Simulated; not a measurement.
# FePt3: a listed cell, distorted in several ways, part 2 of 4

How do energy, forces, pressure and gap of FePt3 change under further strains and shifts, swapped elements? Each case is one self-consistent run.

DFT PBEsol, scalar-relativistic, plane waves, PAW.

### 3 Substitution of an element, cell strained: Pt → Ta

Contents of input.yaml:

```yaml
crystal:
  lattice:
    - [4.247285616, 0.0, 0.0]
    - [0.0, 4.247285616, 0.0]
    - [0.0, 0.0, 4.247285616]
  atoms:
    - { symbol: Fe, position: [0.0, 0.0, 0.0], spin: 2.99 }
    - { symbol: Ta, position: [0.0, 0.5, 0.5] }
    - { symbol: Ta, position: [0.5, 0.0, 0.5] }
    - { symbol: Ta, position: [0.5, 0.5, 0.0] }
basis:
  ecutwfc: 420
kpoints:
  mp_grid: { grid: [10, 10, 10] }
hamiltonian:
  xc: pbesol
scf:
  occupations: { method: gaussian, width: 0.1 }
output:
  forces: true
  stress: true
  eigenvalues: true
  populations: true
magnetization:
  spin_polarized: true
```

Started as:

```console
> dft run input.yaml --threads 1 --pin off --max-ram 2560MiB --backend cpu --events-out ev --progress --plain --runs-dir out
```

Standard output:

```text
Warning: RAYON_NUM_THREADS=1 ignored (pool sized by the plan → 1); use --threads N
Engine: dft, x86_64-unknown-linux-gnu
Pseudopotentials: kind: paw
Pseudopotential: Fe, paw, valence charge 16, recommended cutoff 420 eV (normal), Fe.paw
Pseudopotential: Ta, paw, valence charge 13, recommended cutoff 420 eV (normal), Ta.paw
Functional definition: PBEsol
  exchange = pbesol_x
  correlation = pbesol_c
Crystal: 4 atoms, lattice volume = 76.619 Å³
Basis set: ecut = 420 eV, 1503 PW (Γ), exchange–correlation on 60×60×60 points (8 copies of the dense FFT grid, shifted against one another)
Bands: 35, of which v1, the nominal top of the filled ones, is band 28 counted from 1 (27 counted from 0)
Symmetry: 48 space group operations
Space group: Pm-3m (ITA 221), of the structure as read, at distance tolerance 4.2e-5 Å
Magnetic group: BNS 221.92 (UNI 1594), of the structure as read, at distance tolerance 4.2e-5 Å
k-points: 56 of 1000
Non-local potential: Fe, projectors of the file, l = 0: 3, l = 1: 2, l = 2: 3, l = 3: 1
Non-local potential: Ta, projectors of the file, l = 0: 3, l = 1: 2, l = 2: 2, l = 3: 1
PAW form: soft (Blöchl's): semilocal exchange-correlation on the pseudo side does not see the compensation charge
PAW frozen core: Fe, regenerated for the run's functional, and the local potential with it (the file was generated under x = pbe(κ = 0.804, μ = 0.2195149727645171), c = pbe(β = 0.06672455060314922))
PAW frozen core: Ta, regenerated for the run's functional, and the local potential with it (the file was generated under x = pbe(κ = 0.804, μ = 0.2195149727645171), c = pbe(β = 0.06672455060314922))
PAW one-centre angular grid: Fe, 590 points (default); XC on 64 Gauss nodes
PAW one-centre angular grid: Ta, 590 points (default); XC on 64 Gauss nodes
Initial density: superposition of atomic densities (chi_scale 0.1, normalization cell)
Starting moments: Σ|m| = 2.99 μB on 1 of 4 sites
Initial wavefunctions: pseudopotential atomic-orbital guess
Functional: x = pbesol(κ = 0.804, μ = 0.12345679012345678), c = pbesol(β = 0.046)
SCF iter   1: F=—  HF=-33867.051155 eV  |F-HF|=—  |Δ(HF+E_count)|=         —  Δρ=3.22e-2 (↑3.22e-2 ↓2.47e-2)  dr2=2.13e0  dr2_m=6.33e-2  M=2.282 μB ∫|m|=3.025 μB  β_m=0.30  ethr=3.10e-3  ⟨swp⟩=4.6  Hψ=12567  notcnv=0
Mixer restart at iter 1: flushing history
preconditioner: auto → Kerker (q_TF=auto, 2.582 Å⁻¹)  [metal: Δε(μ)=0.002 eV  Ē_g=4.132 eV  σ=0.100 eV  W_gap=0.01  n_scr=26 (ndim 8)  ℏωp=20.3 eV  f_vac=0.000  D(μ)=4.71/eV (n_scr^D=56)]
spin=Collinear: Kerker preconditioning applied to the charge; magnetization (m = ρ↑ − ρ↓) channel mixes plain (no charge-response kernel on spin).
SCF iter   2: F=—  HF=-33866.560498 eV  |F-HF|=—  |Δ(HF+E_count)|=   4.91e-1  Δρ=1.90e-2 (↑1.90e-2 ↓1.82e-2)  dr2=1.14e0  dr2_m=2.35e-2  M=2.256 μB ∫|m|=3.051 μB  β_m=0.53  ethr=3.10e-3  ⟨swp⟩=2.0  Hψ=5374  notcnv=0  defer=163
SCF iter   3: F=—  HF=-33866.545143 eV  |F-HF|=—  |Δ(HF+E_count)|=   1.54e-2  Δρ=1.20e-2 (↑1.20e-2 ↓8.26e-3)  dr2=2.15e-1  dr2_m=9.77e-3  M=2.178 μB ∫|m|=3.059 μB  β_m=0.53  ethr=2.07e-3  ⟨swp⟩=3.0  Hψ=6184  notcnv=0  defer=175
SCF iter   4: F=—  HF=-33866.477330 eV  |F-HF|=—  |Δ(HF+E_count)|=   6.78e-2  Δρ=3.33e-3 (↑2.07e-3 ↓3.33e-3)  dr2=3.50e-2  dr2_m=6.09e-4  M=2.135 μB ∫|m|=3.061 μB  β_m=0.70  ethr=3.91e-4  ⟨swp⟩=2.2  Hψ=6725  notcnv=0  defer=156
SCF iter   5: F=—  HF=-33866.466167 eV  |F-HF|=—  |Δ(HF+E_count)|=   1.12e-2  Δρ=4.04e-3 (↑6.66e-4 ↓4.04e-3)  dr2=1.30e-2  dr2_m=2.48e-3  M=2.169 μB ∫|m|=3.100 μB  β_m=0.56  ethr=6.36e-5  ⟨swp⟩=2.0  Hψ=5466  notcnv=0  defer=154
SCF iter   6: F=—  HF=-33866.468814 eV  |F-HF|=—  |Δ(HF+E_count)|=   2.65e-3  Δρ=3.41e-3 (↑3.90e-4 ↓3.41e-3)  dr2=8.83e-3  dr2_m=2.08e-3  M=2.176 μB ∫|m|=3.109 μB  β_m=0.78  ethr=2.36e-5  ⟨swp⟩=1.3  Hψ=4058  notcnv=0  defer=154
SCF iter   7: F=—  HF=-33866.471559 eV  |F-HF|=—  |Δ(HF+E_count)|=   2.74e-3  Δρ=1.22e-3 (↑2.38e-4 ↓1.22e-3)  dr2=8.95e-4  dr2_m=3.65e-4  M=2.184 μB ∫|m|=3.126 μB  β_m=0.85  ethr=1.61e-5  ⟨swp⟩=2.0  Hψ=4868  notcnv=0  defer=154
SCF iter   8: F=—  HF=-33866.471746 eV  |F-HF|=—  |Δ(HF+E_count)|=   1.88e-4  Δρ=3.24e-4 (↑1.11e-4 ↓3.24e-4)  dr2=5.33e-5  dr2_m=3.29e-5  M=2.185 μB ∫|m|=3.133 μB  β_m=0.92  ethr=1.63e-6  ⟨swp⟩=1.9  Hψ=5015  notcnv=0  defer=151
SCF iter   9: F=—  HF=-33866.471758 eV  |F-HF|=—  |Δ(HF+E_count)|=   1.15e-5  Δρ=1.52e-5 (↑1.05e-5 ↓1.52e-5)  dr2=5.92e-7  dr2_m=4.14e-8  M=2.184 μB ∫|m|=3.136 μB  β_m=0.96  ethr=9.69e-8  ⟨swp⟩=2.0  Hψ=5144  notcnv=0  defer=151
SCF iter  10: F=—  HF=-33866.471758 eV  |F-HF|=—  |Δ(HF+E_count)|=   2.07e-7  Δρ=5.58e-6 (↑3.43e-6 ↓5.58e-6)  dr2=4.61e-8  dr2_m=6.39e-9  M=2.184 μB ∫|m|=3.136 μB  β_m=0.98  ethr=1.08e-9  ⟨swp⟩=2.0  Hψ=5184  notcnv=0  defer=151
SCF iter  11: F=-33866.471758 eV  HF=-33866.471758 eV  |F-HF|=6.44e-8  |Δ(HF+E_count)|=   1.11e-8  Δρ=7.10e-6 (↑9.41e-7 ↓7.10e-6)  dr2=6.94e-8  dr2_m=6.91e-9  M=2.184 μB ∫|m|=3.137 μB  ethr=8.38e-11  ⟨swp⟩=6.5  Hψ=13051  notcnv=0
SCF 1 converged in 11 iterations: F = -33866.471758 eV  dr2 = 6.94e-8
SCF converged after 11 iterations
Magnetization: 2.1838 μB (28.5919 up, 26.4081 down)
Absolute magnetization: 3.1365 μB (∫|ρ↑−ρ↓|, with the PAW one-centre terms)
Spin contamination: 0.5849 ħ² per cell (⟨S²⟩ above its minimum at these occupations)
Per-site moments (μB) at R_I (Å): [(2.638505941369071, 1.2388548400427442), (-0.09478915796315353, 1.2388548400427442), (-0.09478915796315324, 1.2388548400427442), (-0.09478915796315329, 1.2388548400427442)]
Free energy (F): -33866.471758 eV
Harris-Foulkes:  -33866.471758 eV  (|F-HF|=6.44e-8)
Internal energy: -33866.444947 eV  (E = F + TS)
E sigma→0 (E₀):  -33866.458353 eV
Entropy (-TS):   -0.026811 eV (-6.703 meV/atom)
Fermi energy:    15.619094 eV
--- Per-component energies (eV) ---
  E_band       = -704.987617
  E_kinetic    = 1427.130309
  E_local      = -4491.960165  (includes V_loc(G=0)·N_el)
  E_nonlocal   = 270.431542
  E_hartree    = 1740.651211
  E_xc         = -759.779306
  E_vxc        = -751.949662  (∫ρ·V_xc dr)
  E_paw        = -26150.313334  (= ΣΔE_a)
  E_vpaw       = -639.957502  (= ΣTr[D̂ρ^β])
  E_aug_tail   = 0.001233  (compensation charges beyond the density's cutoff)
  E_ewald      = -5903.426578
  E_core_change = 0.820141  (= ΣΔE_core)
  E_smearing   = -0.026811  (= −TS)
  E_closure    = -0.000000  (closes the sum)
  Σ components = -33866.471758   (vs F -33866.471758, Δ=0.00e0)
--- Forces (eV/Å), atoms counted from 1 ---
  atom   1  Fe    -0.00000000    -0.00000000    -0.00000000
  atom   2  Ta     0.00000000     0.00000000    -0.00000000
  atom   3  Ta     0.00000000    -0.00000000    -0.00000000
  atom   4  Ta     0.00000000    -0.00000000     0.00000000
  max |Σ_I F_I| component: 9.49e-29 eV/Å
--- Stress (GPa, compression-positive) ---
      -22.759205       0.000000       0.000000
        0.000000     -22.759205       0.000000
       -0.000000       0.000000     -22.759205
  P = ⅓ Tr σ = -22.7592 GPa (-227.592 kbar)
--- Band table (eV; the first three rows and the last of 112) ---
  k-point 0 ↑: bands = ["-72.5160", "-52.1902", "-52.1111", "-52.1111", "-38.6691", "-38.6691", "-38.6691", "-18.9142", "-18.9142", "-18.9142", "-18.5358", "-18.5358", "-18.5358", "-18.2888", "-18.2888", "-18.2888", "7.9468", "11.3655", "11.6973", "11.6973", "12.3772", "12.3772", "12.3772", "14.5241", "14.5241", "14.5241", "15.1821", "15.1821", "17.8833", "17.8833", "17.8833", "18.4593", "18.4593", "18.4593", "19.8667"]
  k-point 1 ↑: bands = ["-72.5160", "-52.1884", "-52.1128", "-52.1110", "-38.6691", "-38.6691", "-38.6691", "-18.9057", "-18.9057", "-18.9009", "-18.5385", "-18.5385", "-18.5369", "-18.3059", "-18.2954", "-18.2954", "8.0657", "11.4461", "11.7291", "11.7730", "12.4183", "12.4317", "12.4317", "14.4877", "14.5503", "14.5503", "15.0492", "15.2214", "17.3680", "17.3680", "17.6363", "18.3938", "18.8583", "18.8583", "19.6386"]
  k-point 2 ↑: bands = ["-72.5160", "-52.1835", "-52.1177", "-52.1110", "-38.6691", "-38.6691", "-38.6691", "-18.8817", "-18.8817", "-18.8617", "-18.5473", "-18.5473", "-18.5398", "-18.3545", "-18.3126", "-18.3126", "8.4143", "11.6002", "11.8667", "11.9791", "12.5358", "12.5894", "12.5894", "14.3811", "14.6050", "14.6050", "14.6575", "15.3496", "16.7183", "16.7183", "17.1281", "18.2303", "18.9892", "18.9978", "18.9978"]
  k-point 55 ↓: bands = ["-69.6313", "-52.1730", "-52.1730", "-52.1730", "-35.8440", "-35.8440", "-35.8440", "-19.1424", "-18.9267", "-18.9267", "-18.9267", "-18.3851", "-18.3851", "-18.3851", "-18.3253", "-18.3253", "11.3934", "11.6570", "11.6570", "11.6570", "15.5911", "15.5911", "15.5911", "15.6967", "15.6967", "15.8228", "15.8228", "15.8228", "15.8297", "15.8297", "15.8297", "16.3176", "18.5451", "18.5451", "18.5451"]
--- Löwdin populations: 4 sites ---
  site symbol       q [e]    m [muB]
     0     Fe     15.5275     2.6337
     1     Ta     12.9425    -0.1361
     2     Ta     12.9425    -0.1361
     3     Ta     12.9425    -0.1361
  spilling = 0.011728 (of n_electrons = 55.000000)
```

Wall time 11 s (1 thread of Intel Xeon 6975P-C (Granite Rapids), shared host); peak memory 0.57 GiB.

Site by site:

```
atom  moment in the atom's sphere (μB)  Löwdin electrons
 Fe1                              2.64             15.53
 Ta2                             -0.09             12.94
 Ta3                             -0.09             12.94
 Ta4                             -0.09             12.94
```

The Löwdin counts miss 0.64 of the 55 electrons, which the atomic orbitals do not span, so they are no charges.

### 4 Changing settings: ecutrho_ratio 12, preconditioner local_kerker

Changes to input.yaml since step 3:

```diff
@@ -12,2 +12,3 @@
   ecutwfc: 420
+  ecutrho_ratio: 12
 kpoints:
@@ -18,7 +19,7 @@
   occupations: { method: gaussian, width: 0.1 }
+  mixing: { preconditioner: local_kerker }
 output:
   forces: true
+  eigenvalues: true
   stress: true
-  eigenvalues: true
-  populations: true
 magnetization:
```

Started as:

```console
> dft run input.yaml --threads 1 --pin off --max-ram 2560MiB --backend cpu --events-out ev --progress --plain --runs-dir out
```

Standard output:

```text
Warning: RAYON_NUM_THREADS=1 ignored (pool sized by the plan → 1); use --threads N
[... 7 set-up lines as earlier in the session ...]
Crystal: 4 atoms, lattice volume = 76.619 Å³
Basis set: ecut = 420 eV, 1503 PW (Γ), exchange–correlation on 100×100×100 points (8 copies of the dense FFT grid, shifted against one another)
Bands: 35, of which v1, the nominal top of the filled ones, is band 28 counted from 1 (27 counted from 0)
[... 2 set-up lines as earlier in the session ...]
Magnetic group: BNS 221.92 (UNI 1594), of the structure as read, at distance tolerance 4.2e-5 Å
k-points: 56 of 1000
[... 8 set-up lines as earlier in the session ...]
Starting moments: Σ|m| = 2.99 μB on 1 of 4 sites
[... 2 set-up lines as earlier in the session ...]
spin=Collinear: local-Kerker preconditioning applied to the charge; magnetization (m = ρ↑ − ρ↓) channel mixes plain (no charge-response kernel on spin).
SCF iter   1: F=—  HF=-33867.051129 eV  |F-HF|=—  |Δ(HF+E_count)|=         —  Δρ=3.22e-2 (↑3.22e-2 ↓2.47e-2)  dr2=2.13e0  dr2_m=6.33e-2  M=2.282 μB ∫|m|=3.026 μB  β_m=0.30  ethr=3.10e-3  ⟨swp⟩=4.6  Hψ=12567  notcnv=0
Mixer restart at iter 1: flushing history
SCF iter   2: F=—  HF=-33866.536789 eV  |F-HF|=—  |Δ(HF+E_count)|=   5.14e-1  Δρ=1.83e-2 (↑1.83e-2 ↓1.76e-2)  dr2=1.04e0  dr2_m=2.14e-2  M=2.266 μB ∫|m|=3.059 μB  β_m=0.52  ethr=3.10e-3  ⟨swp⟩=2.0  Hψ=5401  notcnv=0  defer=174
SCF iter   3: F=—  HF=-33866.523998 eV  |F-HF|=—  |Δ(HF+E_count)|=   1.28e-2  Δρ=1.09e-2 (↑1.09e-2 ↓7.85e-3)  dr2=1.64e-1  dr2_m=6.36e-3  M=2.211 μB ∫|m|=3.084 μB  β_m=0.51  ethr=1.90e-3  ⟨swp⟩=3.0  Hψ=6276  notcnv=0  defer=175
SCF iter   4: F=—  HF=-33866.473884 eV  |F-HF|=—  |Δ(HF+E_count)|=   5.01e-2  Δρ=2.61e-3 (↑1.75e-3 ↓2.61e-3)  dr2=1.61e-2  dr2_m=4.82e-4  M=2.176 μB ∫|m|=3.094 μB  β_m=0.69  ethr=2.99e-4  ⟨swp⟩=2.2  Hψ=6700  notcnv=0  defer=156
SCF iter   5: F=—  HF=-33866.470494 eV  |F-HF|=—  |Δ(HF+E_count)|=   3.39e-3  Δρ=1.77e-3 (↑4.12e-4 ↓1.77e-3)  dr2=2.28e-3  dr2_m=4.35e-4  M=2.179 μB ∫|m|=3.113 μB  β_m=0.60  ethr=2.93e-5  ⟨swp⟩=2.0  Hψ=5327  notcnv=0  defer=154
SCF iter   6: F=—  HF=-33866.471154 eV  |F-HF|=—  |Δ(HF+E_count)|=   6.59e-4  Δρ=1.49e-3 (↑1.81e-4 ↓1.49e-3)  dr2=1.63e-3  dr2_m=3.96e-4  M=2.183 μB ∫|m|=3.121 μB  β_m=0.80  ethr=4.15e-6  ⟨swp⟩=1.7  Hψ=4165  notcnv=0  defer=154
SCF iter   7: F=—  HF=-33866.471724 eV  |F-HF|=—  |Δ(HF+E_count)|=   5.70e-4  Δρ=1.41e-4 (↑1.41e-4 ↓1.01e-4)  dr2=2.04e-5  dr2_m=5.86e-6  M=2.185 μB ∫|m|=3.132 μB  β_m=0.86  ethr=2.96e-6  ⟨swp⟩=2.0  Hψ=5121  notcnv=0  defer=154
SCF iter   8: F=—  HF=-33866.471728 eV  |F-HF|=—  |Δ(HF+E_count)|=   4.28e-6  Δρ=8.29e-5 (↑8.29e-5 ↓3.82e-5)  dr2=1.61e-6  dr2_m=2.24e-6  M=2.185 μB ∫|m|=3.134 μB  β_m=0.93  ethr=3.71e-8  ⟨swp⟩=2.1  Hψ=5308  notcnv=0  defer=154
SCF iter   9: F=—  HF=-33866.471728 eV  |F-HF|=—  |Δ(HF+E_count)|=   9.65e-9  Δρ=6.27e-6 (↑6.27e-6 ↓4.72e-6)  dr2=1.56e-8  dr2_m=1.84e-8  M=2.184 μB ∫|m|=3.136 μB  β_m=0.97  ethr=2.93e-9  ⟨swp⟩=2.1  Hψ=5847  notcnv=0  defer=154
SCF iter  10: F=—  HF=-33866.471728 eV  |F-HF|=—  |Δ(HF+E_count)|=   2.22e-8  Δρ=2.80e-6 (↑2.41e-6 ↓2.80e-6)  dr2=1.60e-8  dr2_m=1.83e-9  M=2.184 μB ∫|m|=3.136 μB  β_m=0.98  ethr=2.84e-11  ⟨swp⟩=2.2  Hψ=5857  notcnv=0  defer=154
SCF iter  11: F=-33866.471728 eV  HF=-33866.471728 eV  |F-HF|=1.53e-8  |Δ(HF+E_count)|=   6.29e-9  Δρ=2.92e-6 (↑1.45e-6 ↓2.92e-6)  dr2=1.60e-8  dr2_m=6.31e-10  M=2.184 μB ∫|m|=3.136 μB  ethr=2.84e-11  ⟨swp⟩=6.0  Hψ=11692  notcnv=0
SCF 1 converged in 11 iterations: F = -33866.471728 eV  dr2 = 1.60e-8
SCF converged after 11 iterations
Magnetization: 2.1837 μB (28.5918 up, 26.4082 down)
Absolute magnetization: 3.1361 μB (∫|ρ↑−ρ↓|, with the PAW one-centre terms)
Spin contamination: 0.5849 ħ² per cell (⟨S²⟩ above its minimum at these occupations)
Per-site moments (μB) at R_I (Å): [(2.638435396025504, 1.2388548400427442), (-0.09479278870259451, 1.2388548400427442), (-0.09479278870259362, 1.2388548400427442), (-0.09479278870259358, 1.2388548400427442)]
Free energy (F): -33866.471728 eV
Harris-Foulkes:  -33866.471728 eV  (|F-HF|=1.53e-8)
Internal energy: -33866.444919 eV  (E = F + TS)
E sigma→0 (E₀):  -33866.458323 eV
Entropy (-TS):   -0.026810 eV (-6.702 meV/atom)
Fermi energy:    15.619075 eV
--- Per-component energies (eV) ---
  E_band       = -704.988690
  E_kinetic    = 1427.129371
  E_local      = -4491.981882  (includes V_loc(G=0)·N_el)
  E_nonlocal   = 270.436681
  E_hartree    = 1740.671311
  E_xc         = -759.778388
  E_vxc        = -751.948505  (∫ρ·V_xc dr)
  E_paw        = -26150.315557  (= ΣΔE_a)
  E_vpaw       = -639.959681  (= ΣTr[D̂ρ^β])
  E_aug_tail   = -0.000019  (compensation charges beyond the density's cutoff)
  E_ewald      = -5903.426578
  E_core_change = 0.820141  (= ΣΔE_core)
  E_smearing   = -0.026810  (= −TS)
  E_closure    = 0.000000  (closes the sum)
  Σ components = -33866.471728   (vs F -33866.471728, Δ=0.00e0)
--- Forces (eV/Å), atoms counted from 1 ---
  atom   1  Fe     0.00000000     0.00000000     0.00000000
  atom   2  Ta     0.00000000    -0.00000000    -0.00000000
  atom   3  Ta     0.00000000    -0.00000000    -0.00000000
  atom   4  Ta     0.00000000    -0.00000000    -0.00000000
  max |Σ_I F_I| component: 3.63e-29 eV/Å
--- Stress (GPa, compression-positive) ---
      -22.758562       0.000000       0.000000
        0.000000     -22.758562       0.000000
        0.000000       0.000000     -22.758562
  P = ⅓ Tr σ = -22.7586 GPa (-227.586 kbar)
--- Band table (eV; the first three rows and the last of 112) ---
  k-point 0 ↑: bands = ["-72.5162", "-52.1901", "-52.1110", "-52.1110", "-38.6692", "-38.6692", "-38.6692", "-18.9142", "-18.9142", "-18.9142", "-18.5358", "-18.5358", "-18.5358", "-18.2888", "-18.2888", "-18.2888", "7.9468", "11.3655", "11.6972", "11.6972", "12.3771", "12.3771", "12.3771", "14.5241", "14.5241", "14.5241", "15.1820", "15.1820", "17.8833", "17.8833", "17.8833", "18.4593", "18.4593", "18.4593", "19.8667"]
  k-point 1 ↑: bands = ["-72.5162", "-52.1884", "-52.1127", "-52.1110", "-38.6692", "-38.6692", "-38.6692", "-18.9057", "-18.9057", "-18.9008", "-18.5385", "-18.5385", "-18.5369", "-18.3058", "-18.2954", "-18.2954", "8.0657", "11.4461", "11.7291", "11.7730", "12.4182", "12.4316", "12.4316", "14.4877", "14.5503", "14.5503", "15.0491", "15.2214", "17.3680", "17.3680", "17.6363", "18.3938", "18.8583", "18.8583", "19.6386"]
  k-point 2 ↑: bands = ["-72.5162", "-52.1835", "-52.1176", "-52.1110", "-38.6693", "-38.6692", "-38.6692", "-18.8816", "-18.8816", "-18.8617", "-18.5473", "-18.5473", "-18.5397", "-18.3545", "-18.3126", "-18.3126", "8.4143", "11.6002", "11.8666", "11.9791", "12.5357", "12.5893", "12.5893", "14.3811", "14.6049", "14.6049", "14.6574", "15.3496", "16.7183", "16.7183", "17.1281", "18.2303", "18.9892", "18.9979", "18.9979"]
  k-point 55 ↓: bands = ["-69.6314", "-52.1730", "-52.1730", "-52.1730", "-35.8441", "-35.8441", "-35.8441", "-19.1424", "-18.9267", "-18.9267", "-18.9267", "-18.3851", "-18.3851", "-18.3851", "-18.3252", "-18.3252", "11.3934", "11.6570", "11.6570", "11.6570", "15.5911", "15.5911", "15.5911", "15.6966", "15.6966", "15.8228", "15.8228", "15.8228", "15.8297", "15.8297", "15.8297", "16.3176", "18.5451", "18.5451", "18.5451"]
```

Wall time 10 s (1 thread of Intel Xeon 6975P-C (Granite Rapids), shared host); peak memory 0.73 GiB.

```
    run     ending  energy change  pressure (GPa)  gap (eV)  abs. moment (μB)  force (eV/Å)  cycles  time
 step 3  converged              0           -22.8      0.00              3.14          0.00      11  11 s
variant  converged   0.0 meV/atom           -22.8      0.00              3.14          0.00      11  10 s
```

Changing the numerical grids and mixing leaves the energy as it was (0.0 meV/atom).

(Continued in part 3 of 4.)
